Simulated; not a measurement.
**Ti5Si4: one candidate structure**

Where does Ti5Si4 go from the start given, structure listed in a database for this formula (P4_12_12, No. 92)?

Computed with an electronic-structure code (DFT PBE, scalar-relativistic, plane waves, PAW, unless a step's input says otherwise).

**1. The system as given**

It takes space group P4_12_12 (No. 92, tetragonal). Conventional cell: a = 6.689 Å, b = 6.689 Å, c = 12.158 Å, α = 90.00°, β = 90.00°, γ = 90.00°. Ti (site symmetry 1) is surrounded by 6 Si at 2.46 to 2.62 Å. Ti (site symmetry 1) is surrounded by 7 Si at 2.59 to 2.86 Å. Ti (site symmetry 2) is surrounded by 6 Si at 2.57 to 2.70 Å and 4 Ti at 2.84 to 2.93 Å. Si (site symmetry 1) is surrounded by 1 Si at 2.41 Å and 8 Ti at 2.50 to 2.85 Å. Si (site symmetry 1) is surrounded by 1 Si at 2.41 Å and 8 Ti at 2.46 to 2.86 Å.

Coordinates:

```xyz
36
Lattice="6.6890 0.0000 0.0000 0.0000 6.6890 0.0000 0.0000 0.0000 12.1576" Properties=species:S:1:pos:R:3 pbc="T T T"
Ti    6.6613    0.9973    7.5629
Ti    2.3472    3.3168   10.6023
Ti    4.3417    3.3722    4.5235
Ti    3.3168    2.3472    1.5553
Ti    3.3722    4.3417    7.6341
Ti    0.0277    5.6917    1.4841
Ti    0.9973    6.6613    4.5947
Ti    5.6917    0.0277   10.6735
Ti    0.0171    2.3101    2.6487
Ti    1.0344    3.3616    5.6881
Ti    5.6545    3.3273   11.7669
Ti    3.3616    1.0344    6.4695
Ti    3.3273    5.6545    0.3907
Ti    6.6718    4.3789    8.7275
Ti    2.3101    0.0171    9.5089
Ti    4.3789    6.6718    3.4301
Ti    1.1447    1.1447    0.0000
Ti    2.1998    4.4891    3.0394
Ti    4.4891    2.1998    9.1182
Ti    5.5443    5.5443    6.0788
Si    0.3034    2.0126    9.8860
Si    1.3319    3.6479    0.7678
Si    5.3570    3.0411    6.8466
Si    3.6479    1.3319   11.3898
Si    3.0411    5.3570    5.3110
Si    6.3856    4.6764    3.8072
Si    2.0126    0.3034    2.2716
Si    4.6764    6.3856    8.3504
Si    1.9681    2.3922    8.1798
Si    0.9522    5.3126   11.2192
Si    5.7367    1.3764    5.1404
Si    5.3126    0.9522    0.9385
Si    1.3764    5.7367    7.0173
Si    4.7209    4.2967    2.1010
Si    2.3922    1.9681    3.9779
Si    4.2967    4.7209   10.0567
```

**2. A first look at the start**

input.yaml

```yaml
crystal:
  lattice:
    - [6.68896492, 0.0, 0.0]
    - [0.0, 6.68896492, 0.0]
    - [0.0, 0.0, 12.15760457]
  atoms:
    - { symbol: Ti, position: [0.99586227, 0.14908996, 0.6220688] }
    - { symbol: Ti, position: [0.35091004, 0.49586227, 0.8720688] }
    - { symbol: Ti, position: [0.64908996, 0.50413773, 0.3720688] }
    - { symbol: Ti, position: [0.49586227, 0.35091004, 0.1279312] }
    - { symbol: Ti, position: [0.50413773, 0.64908996, 0.6279312] }
    - { symbol: Ti, position: [0.00413773, 0.85091004, 0.1220688] }
    - { symbol: Ti, position: [0.14908996, 0.99586227, 0.3779312] }
    - { symbol: Ti, position: [0.85091004, 0.00413773, 0.8779312] }
    - { symbol: Ti, position: [0.00256245, 0.34535309, 0.2178602] }
    - { symbol: Ti, position: [0.15464691, 0.50256245, 0.4678602] }
    - { symbol: Ti, position: [0.84535309, 0.49743755, 0.9678602] }
    - { symbol: Ti, position: [0.50256245, 0.15464691, 0.5321398] }
    - { symbol: Ti, position: [0.49743755, 0.84535309, 0.0321398] }
    - { symbol: Ti, position: [0.99743755, 0.65464691, 0.7178602] }
    - { symbol: Ti, position: [0.34535309, 0.00256245, 0.7821398] }
    - { symbol: Ti, position: [0.65464691, 0.99743755, 0.2821398] }
    - { symbol: Ti, position: [0.1711276, 0.1711276, 0.0] }
    - { symbol: Ti, position: [0.3288724, 0.6711276, 0.25] }
    - { symbol: Ti, position: [0.6711276, 0.3288724, 0.75] }
    - { symbol: Ti, position: [0.8288724, 0.8288724, 0.5] }
    - { symbol: Si, position: [0.04535421, 0.30087658, 0.81315346] }
    - { symbol: Si, position: [0.19912342, 0.54535421, 0.06315346] }
    - { symbol: Si, position: [0.80087658, 0.45464579, 0.56315346] }
    - { symbol: Si, position: [0.54535421, 0.19912342, 0.93684654] }
    - { symbol: Si, position: [0.45464579, 0.80087658, 0.43684654] }
    - { symbol: Si, position: [0.95464579, 0.69912342, 0.31315346] }
    - { symbol: Si, position: [0.30087658, 0.04535421, 0.18684654] }
    - { symbol: Si, position: [0.69912342, 0.95464579, 0.68684654] }
    - { symbol: Si, position: [0.2942325, 0.35763964, 0.67280954] }
    - { symbol: Si, position: [0.14236036, 0.7942325, 0.92280954] }
    - { symbol: Si, position: [0.85763964, 0.2057675, 0.42280954] }
    - { symbol: Si, position: [0.7942325, 0.14236036, 0.07719046] }
    - { symbol: Si, position: [0.2057675, 0.85763964, 0.57719046] }
    - { symbol: Si, position: [0.7057675, 0.64236036, 0.17280954] }
    - { symbol: Si, position: [0.35763964, 0.2942325, 0.32719046] }
    - { symbol: Si, position: [0.64236036, 0.7057675, 0.82719046] }
basis:
  ecutwfc: 420
kpoints:
  mp_grid: { grid: [4, 4, 2] }
hamiltonian:
  xc: pbe
scf:
  occupations: { method: gaussian, width: 0.1 }
  lower_state_search: "off"
output:
  forces: true
  stress: true
  eigenvalues: true
```

Launch:

```console
$ dft run input.yaml --threads 4 --pin off --max-ram 10240MiB --backend cpu --events-out ev --progress --plain --runs-dir out
```

What it wrote, cut to the lines that bear on the results:

```text
Warning: RAYON_NUM_THREADS=4 ignored (pool sized by the plan → 4); use --threads N
[...]
Pseudopotentials: kind: paw
Pseudopotential: Ti, paw, valence charge 12, recommended cutoff 420 eV (normal), Ti.paw
Pseudopotential: Si, paw, valence charge 4, recommended cutoff 420 eV (normal), Si.paw
Functional definition: PBE
[...]
Crystal: 36 atoms, lattice volume = 543.959 Å³
Basis set: ecut = 420 eV, 10609 PW (Γ), exchange–correlation on 90×90×180 points (8 copies of the dense FFT grid, shifted against one another)
Bands: 188, of which v1, the nominal top of the filled ones, is band 152 counted from 1 (151 counted from 0)
Symmetry: 8 space group operations
Space group: P41212 (ITA 92), of the structure as read, at distance tolerance 8.2e-5 Å
[...]
Entropy (-TS):   -0.118320 eV (-3.287 meV/atom)
Fermi energy:    12.658574 eV
[...]
--- Forces (eV/Å), atoms counted from 1 ---
  atom   1  Ti    -0.00015648    -0.00905663    -0.01069838
  atom   2  Ti     0.00905663    -0.00015648    -0.01069838
  atom   3  Ti    -0.00905663     0.00015648    -0.01069838
  atom   4  Ti    -0.00015648     0.00905663     0.01069838
  atom   5  Ti     0.00015648    -0.00905663     0.01069838
  atom   6  Ti     0.00015648     0.00905663    -0.01069838
  atom   7  Ti    -0.00905663    -0.00015648     0.01069838
  atom   8  Ti     0.00905663     0.00015648     0.01069838
[...]
--- Stress (GPa, compression-positive) ---
        1.277370       0.000000       0.000000
        0.000000       1.277370      -0.000000
        0.000000       0.000000       1.471887
  P = ⅓ Tr σ = 1.3422 GPa (13.422 kbar)
--- Band table (eV; the first three rows and the last of 12) ---
[...]
```

It took 38 s on 4 threads of Arm Neoverse V1, shared host; peak memory 2.4 GiB.

Read-out: pressure 1.3 GPa, largest force 0.10 eV/Å, gap on this mesh none (metal). By this gap the next run takes a mesh of 6×6×4.

**3. Full relaxation**

Edit input.yaml of step 2 so:

```diff
@@ -45,3 +45,3 @@
 kpoints:
-  mp_grid: { grid: [4, 4, 2] }
+  mp_grid: { grid: [6, 6, 4] }
 hamiltonian:
@@ -50,3 +50,2 @@
   occupations: { method: gaussian, width: 0.1 }
-  lower_state_search: "off"
 output:
@@ -55 +54,6 @@
   eigenvalues: true
+relax:
+  adjacent_minimum: "off"
+  f_tol: 0.01
+  max_steps: 80
+  cell: { stress_tol: 0.05 }
```

Launch:

```console
$ dft run input.yaml --threads 4 --pin off --max-ram 10240MiB --backend cpu --events-out ev --progress --plain --runs-dir out
```

What it wrote:

```text
Warning: RAYON_NUM_THREADS=4 ignored (pool sized by the plan → 4); use --threads N
Engine: dft, aarch64-unknown-linux-gnu
[... 4 set-up lines as earlier in the session ...]
  parameter kappa = 0.804
  parameter beta = 0.06672455060314922
  exchange = pbe_x(kappa = kappa, mu = beta*pi^2/3)
  correlation = pbe_c(beta = beta)
Crystal: 36 atoms, lattice volume = 543.959 Å³
Basis set: ecut = 420 eV, 10609 PW (Γ), exchange–correlation on 90×90×180 points (8 copies of the dense FFT grid, shifted against one another)
Bands: 188, of which v1, the nominal top of the filled ones, is band 152 counted from 1 (151 counted from 0)
[... 2 set-up lines as earlier in the session ...]
k-points: 30 of 144 (time reversal used)
Non-local potential: Ti, projectors of the file, l = 0: 3, l = 1: 2, l = 2: 3, l = 3: 1
Non-local potential: Si, projectors of the file, l = 0: 2, l = 1: 2, l = 2: 2
PAW form: soft (Blöchl's): semilocal exchange-correlation on the pseudo side does not see the compensation charge
PAW one-centre angular grid: Ti, 590 points (default); XC on 64 Gauss nodes
PAW one-centre angular grid: Si, 110 points (default); XC on 64 Gauss nodes
Initial density: superposition of atomic densities (neutral atoms: chi_scale 0, normalization atom), corrected by the library's trained network
Initial wavefunctions: pseudopotential atomic-orbital guess
Functional: x = pbe(κ = 0.804, μ = 0.2195149727645171), c = pbe(β = 0.06672455060314922)
SCF iter   1: F=—  HF=-60194.952465 eV  |F-HF|=—  |Δ(HF+E_count)|=         —  Δρ=3.77e-3  dr2=8.36e-2  ethr=1.77e-3  ⟨swp⟩=5.2  Hψ=22658  notcnv=0
preconditioner: auto → Kerker (q_TF=auto, 2.476 Å⁻¹)  [metal: Δε(μ)=0.011 eV  Ē_g=4.821 eV  σ=0.100 eV  W_gap=0.06  n_scr=148 (ndim 8)  ℏωp=19.1 eV  f_vac=0.000  D(μ)=23.24/eV (n_scr^D=186)]
SCF iter   2: F=—  HF=-60194.944818 eV  |F-HF|=—  |Δ(HF+E_count)|=   7.65e-3  Δρ=1.80e-3  dr2=1.51e-2  ethr=2.75e-5  ⟨swp⟩=2.0  Hψ=7237  notcnv=0
SCF iter   3: F=—  HF=-60194.943685 eV  |F-HF|=—  |Δ(HF+E_count)|=   1.13e-3  Δρ=6.46e-4  dr2=2.55e-3  ethr=4.98e-6  ⟨swp⟩=2.2  Hψ=7045  notcnv=0
SCF iter   4: F=—  HF=-60194.943330 eV  |F-HF|=—  |Δ(HF+E_count)|=   3.55e-4  Δρ=1.59e-4  dr2=1.74e-4  ethr=8.39e-7  ⟨swp⟩=2.0  Hψ=6746  notcnv=0
SCF iter   5: F=—  HF=-60194.943290 eV  |F-HF|=—  |Δ(HF+E_count)|=   3.94e-5  Δρ=4.57e-5  dr2=1.31e-5  ethr=5.72e-8  ⟨swp⟩=2.0  Hψ=6966  notcnv=0
SCF iter   6: F=—  HF=-60194.943406 eV  |F-HF|=—  |Δ(HF+E_count)|=   1.16e-4  Δρ=1.21e-5  dr2=1.02e-6  ethr=4.31e-9  ⟨swp⟩=2.0  Hψ=6163  notcnv=0
SCF iter   7: F=-60194.943406 eV  HF=-60194.943406 eV  |F-HF|=2.48e-8  |Δ(HF+E_count)|=   1.24e-7  Δρ=2.61e-6  dr2=4.77e-8  ethr=3.29e-11  ⟨swp⟩=8.9  Hψ=25107  notcnv=0
SCF 1 converged in 7 iterations: F = -60194.943406 eV  dr2 = 4.77e-8
relax step   1: F+E_penalty+E_count = -60194.94340604 eV  Δ(F+E_penalty+E_count) = +0.000e0 eV  max|allowed force component| = 7.865e-2 eV/Å  Δτ_max = 0.0000 Å  P = +1.343 GPa  Ω = 543.959 Å³  (7 SCF iters, dr2 threshold 1.00e-7 eV, accepted)
[... 14 lines left out ...]
relax step   2: F+E_penalty+E_count = -60194.96478383 eV  Δ(F+E_penalty+E_count) = -2.138e-2 eV  max|allowed force component| = 4.159e-2 eV/Å  Δτ_max = 0.0033 Å  P = -0.256 GPa  Ω = 549.941 Å³  energy of the carried Pulay correction = -8.611e-4 eV  (6 SCF iters, dr2 threshold 3.60e-6 eV, accepted)
[... 11 lines left out ...]
relax step   3: F+E_penalty+E_count = -60194.96808781 eV  Δ(F+E_penalty+E_count) = -3.304e-3 eV  max|allowed force component| = 1.566e-2 eV/Å  Δτ_max = 0.0056 Å  P = -0.020 GPa  Ω = 548.977 Å³  energy of the carried Pulay correction = -7.231e-4 eV  (6 SCF iters, dr2 threshold 2.26e-7 eV, accepted)
[... 9 lines left out ...]
relax step   4: F+E_penalty+E_count = -60194.96835994 eV  Δ(F+E_penalty+E_count) = -2.721e-4 eV  max|allowed force component| = 2.321e-3 eV/Å  Δτ_max = 0.0023 Å  P = +0.002 GPa  Ω = 548.879 Å³  energy of the carried Pulay correction = -7.089e-4 eV  (6 SCF iters, dr2 threshold 1.53e-8 eV, accepted)
[... 18 lines left out ...]
relax step   5: F+E_penalty+E_count = -60194.96906631 eV  Δ(F+E_penalty+E_count) = -7.064e-4 eV  max|allowed force component| = 2.330e-3 eV/Å  Δτ_max = 0.0000 Å  P = +0.002 GPa  Ω = 548.879 Å³  stress off target by 1.26e-2 GPa  SCF on the basis re-selected at this cell (its energy is not comparable with the rows above)  (9 SCF iters)
basis re-selected at this cell: Δ(F+E_penalty+E_count) = -7.064e-4 eV, ΔP = +0.000 GPa vs the last step (what re-selecting the basis moved, of the pressure what is left beyond the Pulay correction that the steps carried, after the strain that the cell walked since its last selection, with what the two solves' SCF thresholds leave and, on support functions, any second-order correction that the steps lacked; it is no measure of the basis error at this ecutwfc). This SCF's stress stands 1.26e-2 GPa from its target on what of the cell is left free (relax.cell.stress_tol is 5.00e-2 GPa) and its largest allowed force component is 2.33e-3 eV/Å (relax.f_tol is 1.00e-2 eV/Å): within both
SCF converged after 9 iterations
Free energy (F): -60194.969066 eV
Harris-Foulkes:  -60194.969066 eV  (|F-HF|=3.64e-11)
Internal energy: -60194.849605 eV  (E = F + TS)
E sigma→0 (E₀):  -60194.909336 eV
Entropy (-TS):   -0.119462 eV (-3.318 meV/atom)
Fermi energy:    12.538377 eV
--- Per-component energies (eV) ---
  E_band       = -2875.572079
  E_kinetic    = 6141.183127
  E_local      = -18607.455544  (includes V_loc(G=0)·N_el)
  E_nonlocal   = 572.466161
  E_hartree    = 7854.272937
  E_xc         = -2866.315527
  E_vxc        = -3232.734559  (∫ρ·V_xc dr)
  E_paw        = -29157.539937  (= ΣΔE_a)
  E_vpaw       = -3457.579634  (= ΣTr[D̂ρ^β])
  E_aug_tail   = 0.002497  (compensation charges beyond the density's cutoff)
  E_ewald      = -24131.463319
  E_smearing   = -0.119462  (= −TS)
  E_closure    = 0.000000  (closes the sum)
  Σ components = -60194.969066   (vs F -60194.969066, Δ=0.00e0)
--- Forces (eV/Å), atoms counted from 1 ---
  atom   1  Ti     0.00072474    -0.00085679     0.00233036
  atom   2  Ti     0.00085679     0.00072474     0.00233036
  atom   3  Ti    -0.00085679    -0.00072474     0.00233036
  atom   4  Ti     0.00072474     0.00085679    -0.00233036
  atom   5  Ti    -0.00072474    -0.00085679    -0.00233036
  atom   6  Ti    -0.00072474     0.00085679     0.00233036
  atom   7  Ti    -0.00085679     0.00072474    -0.00233036
  atom   8  Ti     0.00085679    -0.00072474    -0.00233036
  atom   9  Ti     0.00225663    -0.00038605    -0.00066758
  atom  10  Ti     0.00038605     0.00225663    -0.00066758
  atom  11  Ti    -0.00038605    -0.00225663    -0.00066758
  atom  12  Ti     0.00225663     0.00038605     0.00066758
  atom  13  Ti    -0.00225663    -0.00038605     0.00066758
  atom  14  Ti    -0.00225663     0.00038605    -0.00066758
  atom  15  Ti    -0.00038605     0.00225663     0.00066758
  atom  16  Ti     0.00038605    -0.00225663     0.00066758
  atom  17  Ti    -0.00104001    -0.00104001     0.00000000
  atom  18  Ti     0.00104001    -0.00104001    -0.00000000
  atom  19  Ti    -0.00104001     0.00104001    -0.00000000
  atom  20  Ti     0.00104001     0.00104001     0.00000000
  atom  21  Si    -0.00051546    -0.00197295     0.00060492
  atom  22  Si     0.00197295    -0.00051546     0.00060492
  atom  23  Si    -0.00197295     0.00051546     0.00060492
  atom  24  Si    -0.00051546     0.00197295    -0.00060492
  atom  25  Si     0.00051546    -0.00197295    -0.00060492
  atom  26  Si     0.00051546     0.00197295     0.00060492
  atom  27  Si    -0.00197295    -0.00051546    -0.00060492
  atom  28  Si     0.00197295     0.00051546    -0.00060492
  atom  29  Si     0.00028078     0.00001882     0.00070831
  atom  30  Si    -0.00001882     0.00028078     0.00070831
  atom  31  Si     0.00001882    -0.00028078     0.00070831
  atom  32  Si     0.00028078    -0.00001882    -0.00070831
  atom  33  Si    -0.00028078     0.00001882    -0.00070831
  atom  34  Si    -0.00028078    -0.00001882     0.00070831
  atom  35  Si     0.00001882     0.00028078    -0.00070831
  atom  36  Si    -0.00001882    -0.00028078    -0.00070831
  max |Σ_I F_I| component: 1.73e-18 eV/Å
--- Stress (GPa, compression-positive) ---
        0.009218       0.000000      -0.000000
        0.000000       0.009218       0.000000
       -0.000000       0.000000      -0.012639
  P = ⅓ Tr σ = 0.0019 GPa (0.019 kbar)
--- Band table (eV; the first three rows and the last of 30) ---
  k-point 0: bands = ["-44.3327", "-44.3293", "-44.3293", "-44.3293", "-44.3262", "-44.3262", "-44.3260", "-44.3231", "-43.7652", "-43.7562", "-43.7562", "-43.7520", "-43.7475", "-43.7475", "-43.7442", "-43.7442", "-43.6870", "-43.6794", "-43.6794", "-43.6737", "-20.6438", "-20.6430", "-20.6346", "-20.6346", "-20.6297", "-20.6250", "-20.6250", "-20.6181", "-20.6034", "-20.6034", "-20.6033", "-20.6015", "-20.5950", "-20.5817", "-20.5810", "-20.5796", "-20.5796", "-20.5683", "-20.5671", "-20.5671", "-20.5572", "-20.5572", "-20.5374", "-20.5310", "-20.2305", "-20.1942", "-20.1942", "-20.1606", "-20.1493", "-20.1431", "-20.1431", "-20.1414", "-20.1066", "-20.1003", "-20.0965", "-20.0965", "-20.0887", "-20.0852", "-20.0770", "-20.0770", "-20.0753", "-20.0685", "-20.0685", "-20.0650", "-20.0532", "-20.0532", "-20.0446", "-20.0122", "-19.9874", "-19.9874", "-19.9867", "-19.9839", "-19.9114", "-19.8995", "-19.8995", "-19.8834", "-19.8815", "-19.8505", "-19.8505", "-19.8321", "1.8491", "2.7107", "2.7107", "3.6336", "3.7095", "3.7095", "3.9015", "3.9210", "5.5017", "5.6579", "5.6579", "5.7091", "5.9179", "6.0259", "6.0661", "6.0661", "7.6513", "7.6513", "7.8330", "7.9870", "8.2404", "8.5456", "8.5456", "8.7640", "8.7902", "8.8473", "9.0929", "9.1995", "9.1995", "9.3596", "9.4713", "9.4713", "9.7895", "9.8752", "9.9039", "9.9039", "10.0454", "10.0910", "10.1845", "10.1845", "10.1872", "10.3093", "10.3093", "10.3130", "10.4476", "10.4476", "10.5153", "10.6971", "10.7571", "10.7571", "10.7794", "11.2403", "11.2891", "11.2891", "11.3245", "11.5229", "11.6210", "11.6368", "11.6368", "11.9219", "11.9466", "12.1224", "12.1224", "12.1408", "12.1605", "12.2311", "12.2568", "12.2568", "12.5283", "12.6368", "12.6368", "12.6662", "12.6945", "12.8733", "12.8733", "12.9222", "12.9713", "13.2583", "13.2583", "13.3251", "13.5270", "13.5366", "13.6426", "13.6426", "13.6607", "13.7225", "13.7225", "13.8093", "13.8093", "13.8473", "13.9467", "13.9785", "14.0620", "14.1003", "14.1003", "14.1231", "14.2667", "14.3270", "14.3270", "14.3659", "14.3659", "14.3705", "14.4935", "14.5010", "14.5750", "14.5750", "14.6409", "14.6727"]
[... 3 lines left out ...]
--- Relaxed structure (4 steps of the walk, 4 accepted, 1 SCFs on fresh bases) ---
  F+E_penalty+E_count = -60194.96906631 eV   max|allowed force component| = 2.330e-3 eV/Å   (the final SCF, on the basis selected at the relaxed cell)
  cell:  # Å, volume = 548.8786 Å³
    - [6.7086453097923595, 0.0, 0.0]
    - [0.0, 6.708645309792358, -6.312539545756222e-34]
    - [0.0, -1.1473428332733964e-33, 12.195697749184522]
  atoms:
    - { symbol: Ti, position: [0.9958217300109551, 0.14940249003700365, 0.6219905835311363] }
    - { symbol: Ti, position: [0.3505975099629963, 0.4958217300109549, 0.8719905835311362] }
    - { symbol: Ti, position: [0.6494024900370036, 0.504178269989045, 0.37199058353113634] }
    - { symbol: Ti, position: [0.4958217300109549, 0.3505975099629963, 0.12800941646886368] }
    - { symbol: Ti, position: [0.504178269989045, 0.6494024900370036, 0.6280094164688637] }
    - { symbol: Ti, position: [0.004178269989045039, 0.8505975099629963, 0.12199058353113632] }
    - { symbol: Ti, position: [0.14940249003700368, 0.995821730010955, 0.37800941646886366] }
    - { symbol: Ti, position: [0.8505975099629964, 0.004178269989045038, 0.8780094164688638] }
    - { symbol: Ti, position: [0.0024622506783078227, 0.3450208311027876, 0.21826007163126804] }
    - { symbol: Ti, position: [0.15497916889721233, 0.5024622506783077, 0.4682600716312681] }
    - { symbol: Ti, position: [0.8450208311027877, 0.4975377493216922, 0.9682600716312679] }
    - { symbol: Ti, position: [0.5024622506783079, 0.15497916889721233, 0.5317399283687321] }
    - { symbol: Ti, position: [0.4975377493216922, 0.8450208311027878, 0.03173992836873197] }
    - { symbol: Ti, position: [0.9975377493216921, 0.6549791688972122, 0.7182600716312679] }
    - { symbol: Ti, position: [0.3450208311027876, 0.0024622506783078227, 0.7817399283687321] }
    - { symbol: Ti, position: [0.6549791688972123, 0.9975377493216923, 0.28173992836873196] }
    - { symbol: Ti, position: [0.1708374961342518, 0.1708374961342518, 7.927016040722873e-21] }
    - { symbol: Ti, position: [0.3291625038657482, 0.6708374961342518, 0.25] }
    - { symbol: Ti, position: [0.6708374961342518, 0.3291625038657482, 0.75] }
    - { symbol: Ti, position: [0.8291625038657481, 0.8291625038657482, 0.5] }
    - { symbol: Si, position: [0.044072800944513, 0.301537143622034, 0.813523718933922] }
    - { symbol: Si, position: [0.19846285637796607, 0.5440728009445129, 0.06352371893392182] }
    - { symbol: Si, position: [0.8015371436220337, 0.45592719905548695, 0.5635237189339218] }
    - { symbol: Si, position: [0.5440728009445129, 0.19846285637796607, 0.9364762810660783] }
    - { symbol: Si, position: [0.455927199055487, 0.8015371436220337, 0.4364762810660782] }
    - { symbol: Si, position: [0.955927199055487, 0.6984628563779662, 0.3135237189339219] }
    - { symbol: Si, position: [0.301537143622034, 0.044072800944513, 0.18647628106607814] }
    - { symbol: Si, position: [0.6984628563779662, 0.9559271990554871, 0.6864762810660782] }
    - { symbol: Si, position: [0.2947237287984971, 0.3574344793193161, 0.672642628444951] }
    - { symbol: Si, position: [0.1425655206806838, 0.7947237287984972, 0.9226426284449509] }
    - { symbol: Si, position: [0.8574344793193163, 0.20527627120150288, 0.4226426284449508] }
    - { symbol: Si, position: [0.7947237287984972, 0.1425655206806838, 0.07735737155504917] }
    - { symbol: Si, position: [0.2052762712015029, 0.8574344793193162, 0.5773573715550492] }
    - { symbol: Si, position: [0.7052762712015029, 0.6425655206806838, 0.17264262844495085] }
    - { symbol: Si, position: [0.3574344793193162, 0.2947237287984971, 0.3273573715550492] }
    - { symbol: Si, position: [0.6425655206806838, 0.7052762712015028, 0.8273573715550491] }
```

It took 12 min on 4 threads of Arm Neoverse V1, shared host; peak memory 3.5 GiB.

Relaxation path:

```
step  energy from step 1 (eV/cell)  largest force component (eV/Å)  pressure (GPa)  volume (Å³)
   1                        0.0000                          0.0787            1.34       543.96
   2                       -0.0214                          0.0416           -0.26       549.94
   3                       -0.0247                          0.0157           -0.02       548.98
   4                       -0.0250                          0.0023            0.00       548.88
   5                       -0.0257                          0.0023            0.00       548.88
```

Step 1 is the start. Step 5 repeats the geometry before it on a plane-wave basis chosen anew for that cell, so its energy need not be comparable with the rows above.

|  | before | after | change |
| --- | --- | --- | --- |
| a (Å) | 6.689 | 6.709 | +0.3 % |
| b (Å) | 6.689 | 6.709 | +0.3 % |
| c (Å) | 12.158 | 12.196 | +0.3 % |
| volume (Å³/atom) | 15.11 | 15.25 | +0.9 % |
| shortest distance (Å) | 2.414 | 2.433 | +0.8 % |
| space group (0.01 Å) | P4_12_12 | P4_12_12 | same |

Forces and stress were held to the start's 8 operations: a distortion of lower symmetry was not tested.

[end of part 1 of 2]
